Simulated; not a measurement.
# ZrIn3 under changes of volume

One of the cells (22.422 Å³/atom); the others are scaled copies at fixed shape and fractional positions:

```
In Zr
1.0
    -2.13152    2.13152    4.93511
     2.13152   -2.13152    4.93511
     2.13152    2.13152   -4.93511
In Zr
3 1
Direct
  0.50000 0.50000 0.00000
  0.75000 0.25000 0.50000
  0.25000 0.75000 0.50000
  0.00000 0.00000 0.00000
```

The cell comes from a database or a generator and needn't be the stable form of this composition.

```yaml
Program: an electronic-structure code
Functional: PBE
Potentials_or_basis: built-in PAW
Cutoff: "420 eV (not typed: the program's choice for these potentials)"
k_mesh: 9 × 9 × 9
Occupations: fermi-dirac, width 0.05 eV
Spin: no spin polarisation
```

| volume (Å³/atom) | energy over the lowest point (meV/atom) | pressure (GPa) |
| --- | --- | --- |
| 21.077 | 39.55 | 7.6 |
| 21.525 | 21.40 | 5.4 |
| 21.974 | 9.18 | 3.4 |
| 22.422 | 2.25 | 1.6 |
| 22.870 | 0.00 | 0.0 |
| 23.319 | 1.95 | -1.4 |
| 23.767 | ? | ? |

Question: What does the run at 23.767 Å³/atom give?

Answer: Energy over the lowest point 7.64 meV/atom; pressure -2.6 GPa.

Worked out: A Birch-Murnaghan fit of order 3 (a polynomial in V^(-2/3)) to the other rows has its minimum at 22.88 Å³/atom with B0 = V·E''(V) = 76 GPa and B' = 5.0 at fixed shape and positions, which overstates the stiffness. It gives 7.60 meV/atom at 23.767 Å³/atom, against the run's 7.64, and -dE/dV = -2.6 GPa, against -2.6.

Energies are extrapolated to zero smearing.

Cost: 7 timed runs behind this (PBE single point; inputs of 4 atoms) needed 4.9 to 6.1 s of wall time each (median 5.1 s), on 2 threads of Arm Neoverse V2. Launch command: `dft run input.yaml --threads 2 --pin off --max-ram 5120MiB --backend cpu --events-out ev --progress --plain --runs-dir out`. The hosts were shared, so the times are rough. The program was a development build.
